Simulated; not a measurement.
# Na7N3: what a guessed cell relaxes into, part 2 of 2

The task: take a trial cell of Na7N3 to zero force and stress.

DFT PBE, scalar-relativistic, plane waves, PAW.

### Step 4. Relaxation on the finer mesh

Input file input.yaml:

```yaml
crystal:
  lattice:
    - [9.695469, 0.0, 0.0]
    - [0.0, 9.695469, 0.0]
    - [0.0, 0.0, 4.52933133]
  atoms:
    - { symbol: Na, position: [0.0, 0.0, 0.5] }
    - { symbol: Na, position: [0.0, 0.75, 0.0] }
    - { symbol: Na, position: [0.0, 0.25, 0.0] }
    - { symbol: Na, position: [0.75, 0.0, 0.0] }
    - { symbol: Na, position: [0.25, 0.0, 0.0] }
    - { symbol: Na, position: [0.0, 0.5, 0.5] }
    - { symbol: Na, position: [0.5, 0.0, 0.5] }
    - { symbol: "N", position: [0.0, 0.0, 0.0] }
    - { symbol: "N", position: [0.0, 0.5, 0.0], spin: 0.9 }
    - { symbol: "N", position: [0.5, 0.0, 0.0], spin: 0.9 }
basis:
  ecutwfc: 420
kpoints:
  mp_grid: { grid: [4, 4, 8] }
hamiltonian:
  xc: pbe
scf:
  occupations: { method: gaussian, width: 0.1 }
output:
  forces: true
  stress: true
  eigenvalues: true
  populations: true
magnetization:
  spin_polarized: true
relax:
  adjacent_minimum: "off"
  f_tol: 0.01
  max_steps: 80
  cell: { stress_tol: 0.05 }
```

Command:

```sh
> dft run input.yaml --threads 1 --pin off --max-ram 2560MiB --backend cpu --events-out ev --progress --plain --runs-dir out
```

What it wrote:

```text
Warning: RAYON_NUM_THREADS=1 ignored (pool sized by the plan → 1); use --threads N
Engine: dft, aarch64-unknown-linux-gnu
Pseudopotentials: kind: paw
Pseudopotential: Na, paw, valence charge 9, recommended cutoff 420 eV (normal), Na.paw
Pseudopotential: N, paw, valence charge 5, recommended cutoff 420 eV (normal), N.paw
Functional definition: PBE
  parameter kappa = 0.804
  parameter beta = 0.06672455060314922
  exchange = pbe_x(kappa = kappa, mu = beta*pi^2/3)
  correlation = pbe_c(beta = beta)
Crystal: 10 atoms, lattice volume = 425.767 Å³
Basis set: ecut = 420 eV, 8331 PW (Γ), exchange–correlation on 144×144×64 points (8 copies of the dense FFT grid, shifted against one another)
Bands: 50, of which v1, the nominal top of the filled ones, is band 39 counted from 1 (38 counted from 0)
Symmetry: 16 space group operations
Space group: P4/mmm (ITA 123), of the structure as read, at distance tolerance 7.5e-5 Å
Magnetic group: BNS 123.339 (UNI 999), of the structure as read, at distance tolerance 7.5e-5 Å
k-points: 30 of 128
Non-local potential: Na, projectors of the file, l = 0: 3, l = 1: 2, l = 2: 1
Non-local potential: N, projectors of the file, l = 0: 2, l = 1: 2, l = 2: 1
PAW form: soft (Blöchl's): semilocal exchange-correlation on the pseudo side does not see the compensation charge
PAW one-centre angular grid: Na, 110 points (default); XC on 64 Gauss nodes
PAW one-centre angular grid: N, 110 points (default); XC on 64 Gauss nodes
Initial density: superposition of atomic densities (chi_scale 0.1, normalization cell, long waves kept (reshape's long-wave potential 0.17 eV rms))
Starting moments: Σ|m| = 1.8 μB on 2 of 10 sites
Initial wavefunctions: pseudopotential atomic-orbital guess
Functional: x = pbe(κ = 0.804, μ = 0.2195149727645171), c = pbe(β = 0.06672455060314922)
SCF iter   1: F=—  HF=-11553.722715 eV  |F-HF|=—  |Δ(HF+E_count)|=         —  Δρ=2.54e-2 (↑1.68e-2 ↓2.54e-2)  dr2=1.04e1  dr2_m=3.73e-1  M=2.349 μB ∫|m|=2.656 μB  β_m=1.00  ethr=3.10e-3  ⟨swp⟩=8.0  Hψ=12024  notcnv=0  defer=12
preconditioner: auto → Resta (q_TF=auto, 2.056 Å⁻¹)  ε∞=3.6  [insulator: Δε(μ)=0.127 eV  Ē_g=4.468 eV  σ=0.100 eV  W_gap=0.63  n_scr=78 (ndim 8)  ℏωp=7.2 eV  f_vac=0.327  D(μ)=2.24/eV (n_scr^D=8)  ε∞_Penn≈3.6]
spin=Collinear: Resta preconditioning applied to the charge; magnetization (m = ρ↑ − ρ↓) channel mixes plain (no charge-response kernel on spin).
SCF iter   2: F=—  HF=-11552.382021 eV  |F-HF|=—  |Δ(HF+E_count)|=    1.34e0  Δρ=1.49e-2 (↑1.16e-2 ↓1.49e-2)  dr2=3.99e0  dr2_m=3.76e-2  M=2.034 μB ∫|m|=2.417 μB  β_m=0.30  ethr=3.10e-3  ⟨swp⟩=2.3  Hψ=4583  notcnv=0  defer=279
SCF iter   3: F=—  HF=-11551.701998 eV  |F-HF|=—  |Δ(HF+E_count)|=   6.80e-1  Δρ=8.74e-3 (↑7.42e-3 ↓8.74e-3)  dr2=2.13e0  dr2_m=1.08e-2  M=2.113 μB ∫|m|=2.500 μB  β_m=0.30  ethr=3.10e-3  ⟨swp⟩=2.0  Hψ=3805  notcnv=0  defer=309
SCF iter   4: F=—  HF=-11551.013144 eV  |F-HF|=—  |Δ(HF+E_count)|=   6.89e-1  Δρ=4.43e-3 (↑4.43e-3 ↓3.73e-3)  dr2=2.84e-1  dr2_m=1.65e-2  M=2.117 μB ∫|m|=2.496 μB  β_m=1.00  ethr=2.73e-3  ⟨swp⟩=3.9  Hψ=5116  notcnv=0  defer=309
SCF iter   5: F=—  HF=-11550.990005 eV  |F-HF|=—  |Δ(HF+E_count)|=   2.31e-2  Δρ=2.77e-3 (↑2.73e-3 ↓2.77e-3)  dr2=2.74e-1  dr2_m=2.07e-3  M=2.072 μB ∫|m|=2.443 μB  β_m=0.30  ethr=3.64e-4  ⟨swp⟩=3.5  Hψ=6272  notcnv=0  defer=271
SCF iter   6: F=—  HF=-11550.966582 eV  |F-HF|=—  |Δ(HF+E_count)|=   2.34e-2  Δρ=1.80e-3 (↑1.80e-3 ↓1.44e-3)  dr2=7.38e-2  dr2_m=1.27e-3  M=2.079 μB ∫|m|=2.444 μB  β_m=0.30  ethr=3.51e-4  ⟨swp⟩=2.0  Hψ=2984  notcnv=0  defer=271
SCF iter   7: F=—  HF=-11550.971553 eV  |F-HF|=—  |Δ(HF+E_count)|=   4.97e-3  Δρ=1.25e-3 (↑1.25e-3 ↓8.03e-4)  dr2=2.78e-2  dr2_m=4.79e-4  M=2.085 μB ∫|m|=2.443 μB  β_m=0.30  ethr=9.46e-5  ⟨swp⟩=3.3  Hψ=5438  notcnv=0  defer=271
SCF iter   8: F=—  HF=-11550.979341 eV  |F-HF|=—  |Δ(HF+E_count)|=   7.79e-3  Δρ=1.07e-3 (↑1.04e-3 ↓1.07e-3)  dr2=3.41e-2  dr2_m=7.89e-4  M=2.071 μB ∫|m|=2.415 μB  β_m=0.30  ethr=3.57e-5  ⟨swp⟩=2.1  Hψ=3440  notcnv=0  defer=271
SCF iter   9: F=—  HF=-11550.983421 eV  |F-HF|=—  |Δ(HF+E_count)|=   4.08e-3  Δρ=6.20e-4 (↑4.93e-4 ↓6.20e-4)  dr2=7.81e-3  dr2_m=3.65e-4  M=2.074 μB ∫|m|=2.417 μB  β_m=0.30  ethr=3.57e-5  ⟨swp⟩=2.0  Hψ=3662  notcnv=0  defer=274
SCF iter  10: F=—  HF=-11550.984501 eV  |F-HF|=—  |Δ(HF+E_count)|=   1.08e-3  Δρ=3.83e-4 (↑3.09e-4 ↓3.83e-4)  dr2=9.64e-4  dr2_m=2.89e-4  M=2.072 μB ∫|m|=2.411 μB  β_m=0.30  ethr=1.00e-5  ⟨swp⟩=1.7  Hψ=3349  notcnv=0  defer=274
SCF iter  11: F=—  HF=-11550.986586 eV  |F-HF|=—  |Δ(HF+E_count)|=   2.08e-3  Δρ=2.71e-4 (↑2.71e-4 ↓1.95e-4)  dr2=1.13e-4  dr2_m=1.92e-4  M=2.073 μB ∫|m|=2.409 μB  β_m=0.30  ethr=1.24e-6  ⟨swp⟩=2.5  Hψ=4260  notcnv=0  defer=274
SCF iter  12: F=—  HF=-11550.987274 eV  |F-HF|=—  |Δ(HF+E_count)|=   6.88e-4  Δρ=2.10e-4 (↑1.83e-4 ↓2.10e-4)  dr2=5.41e-5  dr2_m=1.41e-4  M=2.071 μB ∫|m|=2.406 μB  β_m=0.30  ethr=1.45e-7  ⟨swp⟩=2.1  Hψ=3527  notcnv=0  defer=274
Mixer restart at iter 12: flushing history
spin-set hold released at iteration 12 (site moments contracting): the magnetisation degrees of freedom join the quasi-Newton model from the next iteration; the mixer history was flushed
SCF iter  13: F=—  HF=-11550.987681 eV  |F-HF|=—  |Δ(HF+E_count)|=   4.08e-4  Δρ=1.60e-4 (↑1.60e-4 ↓1.55e-4)  dr2=2.68e-5  dr2_m=9.29e-5  M=2.071 μB ∫|m|=2.404 μB  β_m=0.65  ethr=6.94e-8  ⟨swp⟩=2.0  Hψ=3619  notcnv=0  defer=275
SCF iter  14: F=—  HF=-11550.989634 eV  |F-HF|=—  |Δ(HF+E_count)|=   1.95e-3  Δρ=1.43e-4 (↑5.14e-5 ↓1.43e-4)  dr2=1.84e-4  dr2_m=1.79e-5  M=2.069 μB ∫|m|=2.395 μB  β_m=0.65  ethr=3.44e-8  ⟨swp⟩=2.9  Hψ=5388  notcnv=0  defer=275
SCF iter  15: F=—  HF=-11550.989648 eV  |F-HF|=—  |Δ(HF+E_count)|=   1.47e-5  Δρ=2.77e-5 (↑2.53e-5 ↓2.77e-5)  dr2=1.10e-5  dr2_m=1.33e-6  M=2.069 μB ∫|m|=2.393 μB  β_m=0.81  ethr=3.44e-8  ⟨swp⟩=2.2  Hψ=3694  notcnv=0  defer=275
SCF iter  16: F=—  HF=-11550.989665 eV  |F-HF|=—  |Δ(HF+E_count)|=   1.65e-5  Δρ=4.96e-5 (↑4.80e-5 ↓4.96e-5)  dr2=7.26e-5  dr2_m=2.54e-7  M=2.070 μB ∫|m|=2.393 μB  β_m=0.57  ethr=1.41e-8  ⟨swp⟩=2.1  Hψ=3509  notcnv=0  defer=275  recentre
SCF iter  17: F=—  HF=-11550.989658 eV  |F-HF|=—  |Δ(HF+E_count)|=   6.80e-6  Δρ=5.47e-6 (↑5.47e-6 ↓5.22e-6)  dr2=8.42e-7  dr2_m=3.36e-8  M=2.070 μB ∫|m|=2.392 μB  β_m=0.78  ethr=1.41e-8  ⟨swp⟩=2.0  Hψ=3404  notcnv=0  defer=275
iter 18 did not close the SCF: its close was put off until two iterations running show no level that it waits for move by more than its bar (scf_convergence_deferred on its scf_iter line)
SCF iter  18: F=-11550.989659 eV  HF=-11550.989659 eV  |F-HF|=6.82e-8  |Δ(HF+E_count)|=   4.16e-7  Δρ=1.26e-6 (↑1.26e-6 ↓1.21e-6)  dr2=6.66e-8  dr2_m=1.78e-9  M=2.070 μB ∫|m|=2.392 μB  β_m=0.89  ethr=1.28e-10  ⟨swp⟩=12.0  Hψ=13936  notcnv=0
iter 19 did not close the SCF: its close was put off until two iterations running show no level that it waits for move by more than its bar (scf_convergence_deferred on its scf_iter line)
SCF iter  19: F=-11550.989659 eV  HF=-11550.989659 eV  |F-HF|=1.10e-8  |Δ(HF+E_count)|=   2.09e-8  Δρ=6.89e-7 (↑4.57e-7 ↓6.89e-7)  dr2=4.41e-9  dr2_m=6.58e-10  M=2.070 μB ∫|m|=2.392 μB  β_m=0.90  ethr=8.54e-11  ⟨swp⟩=4.6  Hψ=9828  notcnv=0
SCF iter  20: F=-11550.989659 eV  HF=-11550.989659 eV  |F-HF|=7.37e-10  |Δ(HF+E_count)|=   7.34e-9  Δρ=3.13e-7 (↑2.22e-7 ↓3.13e-7)  dr2=7.14e-10  dr2_m=1.75e-10  M=2.070 μB ∫|m|=2.392 μB  ethr=5.65e-12  ⟨swp⟩=2.2  Hψ=9095  notcnv=0
SCF 1 converged in 20 iterations: F = -11550.989659 eV  dr2 = 7.14e-10
relax step   1: F+E_penalty+E_count = -11550.98965863 eV  Δ(F+E_penalty+E_count) = +0.000e0 eV  max|allowed force component| = 3.731e-2 eV/Å  Δτ_max = 0.0000 Å  P = +0.212 GPa  Ω = 425.767 Å³  (20 SCF iters, dr2 threshold 1.00e-7 eV, accepted)
[... 19 lines left out ...]
relax step   2: F+E_penalty+E_count = -11551.08714383 eV  Δ(F+E_penalty+E_count) = -9.749e-2 eV  max|allowed force component| = 2.027e-2 eV/Å  Δτ_max = 0.0058 Å  P = +0.087 GPa  Ω = 423.267 Å³  energy of the carried Pulay correction = +1.028e-3 eV  (9 SCF iters, dr2 threshold 1.00e-6 eV, accepted)
[... 18 lines left out ...]
relax step   3: F+E_penalty+E_count = -11551.12472403 eV  Δ(F+E_penalty+E_count) = -3.758e-2 eV  max|allowed force component| = 9.695e-3 eV/Å  Δτ_max = 0.0068 Å  P = +0.081 GPa  Ω = 418.323 Å³  energy of the carried Pulay correction = +3.079e-3 eV  (10 SCF iters, dr2 threshold 1.00e-6 eV, accepted)
[... 13 lines left out ...]
relax step   4: F+E_penalty+E_count = -11551.12444739 eV  Δ(F+E_penalty+E_count) = +2.766e-4 eV  max|allowed force component| = 1.693e-3 eV/Å  Δτ_max = 0.0019 Å  P = -0.002 GPa  Ω = 420.727 Å³  energy of the carried Pulay correction = +2.079e-3 eV  (7 SCF iters, dr2 threshold 4.86e-8 eV, accepted)
[... 21 lines left out ...]
relax step   5: F+E_penalty+E_count = -11551.12568514 eV  Δ(F+E_penalty+E_count) = -1.238e-3 eV  max|allowed force component| = 1.738e-3 eV/Å  Δτ_max = 0.0000 Å  P = +0.001 GPa  Ω = 420.727 Å³  stress off target by 3.64e-2 GPa  SCF on the basis re-selected at this cell (its energy is not comparable with the rows above)  (15 SCF iters)
basis re-selected at this cell: Δ(F+E_penalty+E_count) = -1.238e-3 eV, ΔP = +0.003 GPa vs the last step (what re-selecting the basis moved, of the pressure what is left beyond the Pulay correction that the steps carried, after the strain that the cell walked since its last selection, with what the two solves' SCF thresholds leave and, on support functions, any second-order correction that the steps lacked; it is no measure of the basis error at this ecutwfc). The dense FFT grid was sized anew with the basis: this SCF ran on 64×64×32 points, the steps before it on 72×72×32, so part of this shift can come from that change (see relax.cell in the input reference). This SCF's stress stands 3.64e-2 GPa from its target on what of the cell is left free (relax.cell.stress_tol is 5.00e-2 GPa) and its largest allowed force component is 1.74e-3 eV/Å (relax.f_tol is 1.00e-2 eV/Å): within both
SCF converged after 15 iterations
Magnetization: 2.0331 μB (40.0166 up, 37.9834 down)
Absolute magnetization: 2.3606 μB (∫|ρ↑−ρ↓|, with the PAW one-centre terms)
Spin contamination: 0.0405 ħ² per cell (⟨S²⟩ above its minimum at these occupations)
Per-site moments (μB) at R_I (Å): [(-0.0004526674781518294, 0.9714182098177521), (-0.0018278546229750572, 0.9703391892231671), (-0.0018278546229751093, 0.9703391892231665), (-0.0018278546229749655, 0.9703391892231663), (-0.001827854622974837, 0.9703391892231666), (-0.003330828266187009, 0.9714182098177521), (-0.003330828266186877, 0.9714182098177521), (-0.02008143564415647, 0.9714182098177521), (0.8068648168740531, 0.9703391892231665), (0.8068648168740535, 0.9703391892231663)]
Free energy (F): -11551.125685 eV
Harris-Foulkes:  -11551.125685 eV  (|F-HF|=2.91e-11)
Internal energy: -11551.121379 eV  (E = F + TS)
E sigma→0 (E₀):  -11551.123532 eV
Entropy (-TS):   -0.004306 eV (-0.431 meV/atom)
Fermi energy:    -0.127405 eV
--- Per-component energies (eV) ---
  E_band       = -1798.155670
  E_kinetic    = 1219.934569
  E_local      = -15323.878363  (includes V_loc(G=0)·N_el)
  E_nonlocal   = 946.628363
  E_hartree    = 6131.939426
  E_xc         = -448.633135
  E_vxc        = -573.260267  (∫ρ·V_xc dr)
  E_paw        = -2220.500793  (= ΣΔE_a)
  E_vpaw       = -331.458396  (= ΣTr[D̂ρ^β])
  E_aug_tail   = -0.000079  (compensation charges beyond the density's cutoff)
  E_ewald      = -1856.611369
  E_smearing   = -0.004306  (= −TS)
  E_closure    = -0.000000  (closes the sum)
  Σ components = -11551.125685   (vs F -11551.125685, Δ=0.00e0)
--- Forces (eV/Å), atoms counted from 1 ---
  atom   1  Na    -0.00000000     0.00000000     0.00000000
  atom   2  Na     0.00000000    -0.00173757     0.00000000
  atom   3  Na     0.00000000     0.00173757    -0.00000000
  atom   4  Na    -0.00173757     0.00000000     0.00000000
  atom   5  Na     0.00173757     0.00000000    -0.00000000
  atom   6  Na    -0.00000000     0.00000000     0.00000000
  atom   7  Na    -0.00000000    -0.00000000     0.00000000
  atom   8  N     -0.00000000    -0.00000000     0.00000000
  atom   9  N      0.00000000     0.00000000    -0.00000000
  atom  10  N     -0.00000000     0.00000000     0.00000000
  max |Σ_I F_I| component: 4.34e-19 eV/Å
--- Stress (GPa, compression-positive) ---
       -0.017097      -0.000000       0.000000
       -0.000000      -0.017097       0.000000
        0.000000       0.000000       0.036359
  P = ⅓ Tr σ = 0.0007 GPa (0.007 kbar)
--- Band table (eV; the first three rows and the last of 60) ---
  k-point 0 ↑: bands = ["-51.7120", "-51.7120", "-51.6401", "-51.6386", "-51.6386", "-51.6371", "-51.4850", "-23.7208", "-23.7208", "-23.7116", "-23.7116", "-23.6577", "-23.6516", "-23.6438", "-23.6438", "-23.6436", "-23.6434", "-23.6434", "-23.6271", "-23.4960", "-23.4960", "-23.4905", "-23.4903", "-23.4526", "-23.4151", "-23.4151", "-23.4081", "-23.2732", "-12.2074", "-12.2014", "-11.2837", "-1.8434", "-1.8434", "-1.5812", "-1.5812", "-0.8129", "-0.8031", "-0.6424", "-0.6424", "-0.4014", "-0.3269", "1.7768", "2.0262", "2.0262", "2.3747", "2.4238", "3.8153", "3.8153", "4.6779", "5.7886"]
[... 3 lines left out ...]
--- Relaxed structure (4 steps of the walk, 4 accepted, 1 SCFs on fresh bases) ---
  F+E_penalty+E_count = -11551.12568514 eV   max|allowed force component| = 1.738e-3 eV/Å   (the final SCF, on the basis selected at the relaxed cell)
  cell:  # Å, volume = 420.7268 Å³
    - [9.451352269996429, -4.964193766160903e-34, 9.618117787306905e-33]
    - [4.964193766160903e-34, 9.451352269996429, -5.119324821353431e-34]
    - [4.609149505757445e-33, -2.391541688370387e-34, 4.709906471843646]
  atoms:
    - { symbol: Na, position: [-1.7892104816968757e-20, 2.321631498695507e-34, 0.5] }
    - { symbol: Na, position: [-1.7892104816970316e-20, 0.748888980245436, -4.986321020283391e-35] }
    - { symbol: Na, position: [-1.789210481697028e-20, 0.25111101975456407, 3.318617719164755e-35] }
    - { symbol: Na, position: [0.7488889802454359, 3.3893336852613547e-34, 1.15572936911692e-34] }
    - { symbol: Na, position: [0.251111019754564, 3.5879759525294194e-34, 2.431368412120503e-34] }
    - { symbol: Na, position: [-1.7892104816968908e-20, 0.5, 0.5] }
    - { symbol: Na, position: [0.5, -5.1026232404484126e-34, 0.5] }
    - { symbol: N, position: [-1.789210481697063e-20, 2.27197093187849e-34, 9.588846467448105e-35] }
    - { symbol: N, position: [-1.7892104816970406e-20, 0.5, -1.1162195677005556e-35] }
    - { symbol: N, position: [0.5, -5.7482106090696225e-34, -2.952741499535269e-34] }
--- Löwdin populations: 10 sites ---
  site symbol       q [e]    m [muB]
     0     Na      8.5115    -0.0039
     1     Na      8.4389    -0.0259
     2     Na      8.4389    -0.0259
     3     Na      8.4389    -0.0259
     4     Na      8.4389    -0.0259
     5     Na      8.3791    -0.0437
     6     Na      8.3791    -0.0437
     7      N      6.3884    -0.0278
     8      N      6.0873     1.1153
     9      N      6.0873     1.1153
  spilling = 0.005279 (of n_electrons = 78.000000)
```

Wall time 7 min (1 thread of Arm Neoverse V2, shared host); peak memory 1.1 GiB.

The steps of the relaxation:

```
step  energy from step 1 (eV/cell)  largest force component (eV/Å)  pressure (GPa)  volume (Å³)
   1                        0.0000                          0.0373            0.21       425.77
   2                       -0.0975                          0.0203            0.09       423.27
   3                       -0.1351                          0.0097            0.08       418.32
   4                       -0.1348                          0.0017            0.00       420.73
   5                       -0.1360                          0.0017            0.00       420.73
```

Step 1 is the start. Step 5 repeats the geometry before it on a plane-wave basis chosen anew for that cell, so its energy need not be comparable with the rows above.

|  | before | after | change |
| --- | --- | --- | --- |
| a (Å) | 9.695 | 9.451 | -2.5 % |
| b (Å) | 9.695 | 9.451 | -2.5 % |
| c (Å) | 4.529 | 4.710 | +4.0 % |
| volume (Å³/atom) | 42.58 | 42.07 | -1.2 % |
| shortest distance (Å) | 2.265 | 2.352 | +3.9 % |
| space group (0.01 Å) | P4/mmm | P4/mmm | same |

Forces and stress were held to the start's 16 operations: a distortion of lower symmetry was not tested.

By site:

| atom | moment in the atom's sphere (μB) | Löwdin electrons |
| --- | --- | --- |
| Na1 | 0.00 | 8.51 |
| Na2 | 0.00 | 8.44 |
| Na3 | 0.00 | 8.44 |
| Na4 | 0.00 | 8.44 |
| Na5 | 0.00 | 8.44 |
| Na6 | 0.00 | 8.38 |
| Na7 | 0.00 | 8.38 |
| N8 | -0.02 | 6.39 |
| N9 | 0.81 | 6.09 |
| N10 | 0.81 | 6.09 |

The Löwdin counts miss 0.41 of the 78 electrons, which the atomic orbitals do not span, so they are no charges.

### Step 5. Outcome

What follows sums up all 2 parts. Changes of volume or cell count from the first structure of part 1.

| quantity | value |
| --- | --- |
| symmetry at the end (tolerance 0.05 Å) | space group P4/mmm (No. 123) |
| conventional cell | a = 9.451 Å, b = 9.451 Å, c = 4.710 Å, α = 90.00°, β = 90.00°, γ = 90.00° |
| volume | 42.07 Å³/atom |
| energy over the elements (uncorrected; H, N, O, F and Cl as molecules) | +0.58 eV/atom |
| gap on the mesh | none (metal) |
| total moment | 2.03 μB/cell |

The space group P4/mmm (No. 123) is kept, and the volume per atom shrinks by 1.2 % from the first guess. The formation energy is positive, so the separate elements lie lower. No finished test with a distortion of lower symmetry is shown, so the end may be a saddle point. Other magnetic orders were not searched.
